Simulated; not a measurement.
# YCl: properties at the relaxed cell, part 2 of 2

The task, for YCl: see whether it has a gap, which orbitals make up the states near it and how charge is shared and compare with the cell as listed.

DFT PBE+D3(BJ), scalar-relativistic, plane waves, PAW. Earlier steps stand in the parts before.

## (3) The cell as listed, for comparison

Contents of input.yaml:

```yaml
crystal:
  lattice:
    - [1.876150623, 1.0831960672, 9.175]
    - [-1.876150623, 1.0831960672, 9.175]
    - [0.0, -2.1663921344, 9.175]
  atoms:
    - { symbol: "Y", position: [0.21683, 0.21683, 0.21683] }
    - { symbol: "Y", position: [0.78317, 0.78317, 0.78317] }
    - { symbol: Cl, position: [0.3883, 0.3883, 0.3883] }
    - { symbol: Cl, position: [0.6117, 0.6117, 0.6117] }
basis:
  ecutwfc: 420
kpoints:
  mp_grid: { grid: [12, 12, 12] }
hamiltonian:
  xc: pbe
  dispersion: d3bj
scf:
  occupations: { method: gaussian, width: 0.1 }
output:
  forces: true
  stress: true
  eigenvalues: true
  populations: true
```

Started as:

```
> dft run input.yaml --threads 1 --pin off --max-ram 2560MiB --backend cpu --events-out ev --progress --plain --runs-dir out
```

What it wrote, cut to the lines that bear on the results:

```text
Warning: RAYON_NUM_THREADS=1 ignored (pool sized by the plan → 1); use --threads N
[...]
Pseudopotentials: kind: paw
Pseudopotential: Y, paw, valence charge 11, recommended cutoff 420 eV (normal), Y.paw
Pseudopotential: Cl, paw, valence charge 7, recommended cutoff 420 eV (normal), Cl.paw
Functional definition: PBE
[...]
Crystal: 4 atoms, lattice volume = 111.875 Å³
Basis set: ecut = 420 eV, 2197 PW (Γ), FFT grids on a1−a3, a2−a3, a3, exchange–correlation on 54×54×128 points (8 copies of the dense FFT grid, shifted against one another)
Bands: 22, of which v1, the nominal top of the filled ones, is band 18 counted from 1 (17 counted from 0)
Symmetry: 12 space group operations
Space group: R-3m (ITA 166), of the structure as read, at distance tolerance 4.8e-5 Å
k-points: 189 of 1728
[...]
SCF converged after 7 iterations
Free energy (F): -9863.241652 eV
[...]
E sigma→0 (E₀):  -9863.214081 eV
Entropy (-TS):   -0.055141 eV (-13.785 meV/atom)
Fermi energy:    7.549630 eV
[...]
--- Forces (eV/Å), atoms counted from 1 ---
  atom   1  Y      0.00000000    -0.00000000     0.02962418
  atom   2  Y      0.00000000     0.00000000    -0.02962418
  atom   3  Cl     0.00000000     0.00000000    -0.16811491
  atom   4  Cl     0.00000000    -0.00000000     0.16811491
[...]
--- Stress (GPa, compression-positive) ---
       -0.578531       0.000000      -0.000000
        0.000000      -0.578531      -0.000000
       -0.000000       0.000000       1.330100
  P = ⅓ Tr σ = 0.0577 GPa (0.577 kbar)
--- Band table (eV; the first three rows and the last of 189) ---
[... band rows left out ...]
[...]
--- Löwdin populations: 4 sites ---
  site symbol       q [e]
     0      Y     10.6233
     1      Y     10.6233
     2     Cl      7.2539
     3     Cl      7.2539
  spilling = 0.006822 (of n_electrons = 36.000000)
```

Wall time 28 s (1 thread of Arm Neoverse V1, shared host); peak memory 0.59 GiB.

By site:

```csv
atom,Löwdin electrons
Y1,10.62
Y2,10.62
Cl3,7.25
Cl4,7.25
```

The Löwdin counts miss 0.25 of the 36 electrons, which the atomic orbitals do not span, so they are no charges.

## (4) Atoms relaxed in the listed cell

input.yaml: that of step 3 with these lines changed.

```diff
@@ -23,2 +23,9 @@
   eigenvalues: true
-  populations: true
+  write_density: true
+  write_potential: true
+  elf: true
+  volumetric_format: npy
+relax:
+  adjacent_minimum: "off"
+  f_tol: 0.01
+  max_steps: 40
```

Started as:

```
> dft run input.yaml --threads 1 --pin off --max-ram 2560MiB --backend cpu --events-out ev --progress --plain --runs-dir out
```

What it wrote, cut to the lines that bear on the results:

```text
[...]
relax step   4: F+E_penalty+E_count = -9863.25039104 eV  Δ(F+E_penalty+E_count) = -3.685e-5 eV  max|allowed force component| = 3.484e-3 eV/Å  Δτ_max = 0.0025 Å  (4 SCF iters, accepted)
SCF converged after 4 iterations
Free energy (F): -9863.250391 eV
[...]
E sigma→0 (E₀):  -9863.224188 eV
Entropy (-TS):   -0.052406 eV (-13.101 meV/atom)
Fermi energy:    7.552151 eV
[...]
--- Forces (eV/Å), atoms counted from 1 ---
  atom   1  Y      0.00000000    -0.00000000    -0.00348443
  atom   2  Y      0.00000000     0.00000000     0.00348443
  atom   3  Cl     0.00000000     0.00000000    -0.00150034
  atom   4  Cl     0.00000000    -0.00000000     0.00150034
[...]
--- Stress (GPa, compression-positive) ---
       -1.081873       0.000000      -0.000000
        0.000000      -1.081873      -0.000000
       -0.000000      -0.000000       0.187490
  P = ⅓ Tr σ = -0.6588 GPa (-6.588 kbar)
--- Band table (eV; the first three rows and the last of 189) ---
  k-point 0: bands = ["-35.3285", "-35.2933", "-15.5015", "-15.2326", "-15.1988", "-15.1988", "-15.1514", "-15.1514", "-9.0679", "-8.8362", "1.6385", "2.7143", "3.3149", "3.3149", "3.4474", "3.4474", "5.4485", "7.5612", "9.3104", "9.3104", "9.4777", "9.8100"]
[...]
--- Relaxed structure (4 steps of the walk, 3 accepted, 0 SCFs on fresh bases) ---
  F+E_penalty+E_count = -9863.25039104 eV   max|allowed force component| = 3.484e-3 eV/Å
  atoms:
    - { symbol: Y, position: [0.2176371967455842, 0.2176371967455842, 0.21763719674558427] }
    - { symbol: Y, position: [0.7823628032544158, 0.7823628032544158, 0.7823628032544159] }
    - { symbol: Cl, position: [0.3865573789859818, 0.3865573789859818, 0.38655737898598186] }
    - { symbol: Cl, position: [0.6134426210140183, 0.6134426210140183, 0.6134426210140183] }
```

It took 2 min on 1 thread of Arm Neoverse V1, shared host; peak memory 0.62 GiB.

The maps below are laid out on this run's own conventional cell (a, b, c = 3.752, 3.752, 27.525 Å).

Density in a lattice plane of the grid's cell (edges 3.75 and 27.53 Å, at 0.000 of the third edge), which holds Y and Cl.

Ten even steps from ' ' (0.00 e/Å³) to '@' (3.38 e/Å³):
```
      ..    
            
            
@@==      ==
::..      ..
            
..          
====      ==
      ..    
            
      ..    
====      ==
..          
            
::..      ..
@@==      ==
            
            
      ..    
            
```
Columns run along the first of these edges and rows up along the second, over one cell in 6 and 20 even steps from the bottom left corner. Atoms in the plane (fractional): Y at (0.00, 0.22), Y at (0.00, 0.78), Cl at (0.00, 0.39), Cl at (0.00, 0.61).

ELF in the same plane.

Values, 12 rows by 6 columns:
```
0.10 0.08 0.18 0.24 0.18 0.08
0.20 0.23 0.37 0.43 0.37 0.23
0.77 0.31 0.17 0.49 0.17 0.31
0.43 0.17 0.02 0.04 0.02 0.17
0.82 0.77 0.19 0.04 0.19 0.77
0.79 0.68 0.38 0.24 0.38 0.68
0.82 0.77 0.19 0.04 0.19 0.77
0.43 0.17 0.02 0.04 0.02 0.17
0.77 0.31 0.17 0.49 0.17 0.31
0.20 0.23 0.37 0.43 0.37 0.23
0.10 0.08 0.18 0.24 0.18 0.08
0.00 0.00 0.01 0.02 0.01 0.00
```
Columns run along the first of these edges and rows up along the second, over one cell in 6 and 12 even steps from the bottom left corner. Atoms in the plane (fractional): Y at (0.00, 0.22), Y at (0.00, 0.78), Cl at (0.00, 0.39), Cl at (0.00, 0.61).

Both are smooth fields of the valence electrons: close to the nuclei they are not physical.

Maxima of ELF outside the ion cores: 0.90 beside Cl, off the lines to its neighbours, 0.9 Å from Cl; 0.90 in the shell around Cl, 0.8 Å from Cl; 0.89 between the atoms, 2.2 Å from Y.

## (5) Changed: dispersion d4, hubbard.sites [{species: Y, l: d, u_eff: 6.0}], hubbard.double_counting fll, scf.algorithm density_mixing

input.yaml: that of step 4 with these lines changed.

```diff
@@ -16,13 +16,11 @@
   xc: pbe
-  dispersion: d3bj
+  dispersion: d4
+  hubbard: { sites: [{ species: "Y", l: d, u_eff: 6.0 }], double_counting: fll }
 scf:
   occupations: { method: gaussian, width: 0.1 }
+  algorithm: density_mixing
 output:
   forces: true
+  eigenvalues: true
   stress: true
-  eigenvalues: true
-  write_density: true
-  write_potential: true
-  elf: true
-  volumetric_format: npy
 relax:
```

Started as:

```
> dft run input.yaml --threads 1 --pin off --max-ram 2560MiB --backend cpu --events-out ev --progress --plain --runs-dir out
```

What it wrote, cut to the lines that bear on the results:

```text
Warning: output.stress: scf.convergence.dr2_threshold = 1e-7 eV (the SCF's general default) is looser than the 4e-10 eV advised for a printed stress (1e-10 eV for each atom of the cell: 4). What an SCF threshold leaves in a stress goes as its square root, and in the free energy as the [...]
Warning: RAYON_NUM_THREADS=1 ignored (pool sized by the plan → 1); use --threads N
[...]
Y: projections on atomic orbitals take those of the free atom [Ar 3d10] 4s2 4p6 4d1 5s2, of charge +0.00 (hamiltonian.pseudopotentials.projection_atoms); the dataset's partial waves leave at most 3.7e-6 of an orbital's norm unspanned inside its sphere
Cl: projections on atomic orbitals take those of the free atom [Ne] 3s2 3p5, of charge +0.00 (hamiltonian.pseudopotentials.projection_atoms); the dataset's partial waves leave at most 2.1e-7 of an orbital's norm unspanned inside its sphere
[...]
[... 2 set-up lines as earlier in the session ...]
[...]
Entropy (-TS):   -0.006885 eV (-1.721 meV/atom)
Fermi energy:    8.980861 eV
[...]
--- Forces (eV/Å), atoms counted from 1 ---
  atom   1  Y      0.00000000    -0.00000000    -0.00291927
  atom   2  Y      0.00000000     0.00000000     0.00291927
  atom   3  Cl     0.00000000     0.00000000     0.00433016
  atom   4  Cl     0.00000000    -0.00000000    -0.00433016
[...]
--- Stress (GPa, compression-positive) ---
        6.408651       0.000000      -0.000000
        0.000000       6.408651       0.000000
       -0.000000       0.000000       2.977699
  P = ⅓ Tr σ = 5.2650 GPa (52.650 kbar)
--- Band table (eV; the first three rows and the last of 189) ---
[... band rows left out ...]
[...]
Occupation matrices written to <dir>
--- Relaxed structure (6 steps of the walk, 6 accepted, 0 SCFs on fresh bases) ---
  F+E_penalty+E_count = -9854.46663497 eV   max|allowed force component| = 4.330e-3 eV/Å
  atoms:
    - { symbol: Y, position: [0.21990645462658276, 0.21990645462658276, 0.21990645462658281] }
    - { symbol: Y, position: [0.7800935453734172, 0.7800935453734172, 0.7800935453734174] }
    - { symbol: Cl, position: [0.3818069477063005, 0.3818069477063005, 0.3818069477063006] }
    - { symbol: Cl, position: [0.6181930522936996, 0.6181930522936996, 0.6181930522936996] }
```

Run time: 2.7 min. Hardware: 1 thread of Arm Neoverse V1, shared host; peak memory 0.99 GiB.

| run | ending | energy change | pressure (GPa) | gap (eV) | force (eV/Å) | cycles | time |
| --- | --- | --- | --- | --- | --- | --- | --- |
| step 4 | converged | 0 | -0.7 | 0.00 | 0.00 | - | 2 min |
| variant | converged | +2.20 eV/atom (U changed: no physical gain or loss) (offset of the dispersion model) | 5.3 | 0.00 | 0.00 | - | 2.7 min |

Changing the dispersion term, Hubbard U and solver moves the energy by +2.20 eV/atom, and the pressure goes from -0.7 to 5.3 GPa. The U term adds an energy of its own, so the shift says nothing about which run is better.

## (6) Outcome

What follows sums up all 2 parts.

| quantity | value |
| --- | --- |
| gap | none (metal) |
| states at the Fermi level | 8.56 per eV per cell |
| listed cell | 7.4 meV/atom above the relaxed cell, 0.1 GPa, gap none (metal) |
| listed cell, atoms relaxed | 4.9 meV/atom above the relaxed cell, -0.7 GPa, gap none (metal) |
| step 5, run with dispersion d4, hubbard.sites [{species: Y, l: d, u_eff: 6.0}], hubbard.double_counting fll, scf.algorithm density_mixing (against step 4) | +2.20 eV/atom; the pressure goes from -0.7 to 5.3 GPa |

In words: It comes out metallic. Of the projected weight within 0.25 eV of the Fermi level, the largest part is Y 4d (87 %). Held at the listed cell, the crystal is under -0.7 GPa and lies 4.9 meV/atom higher.
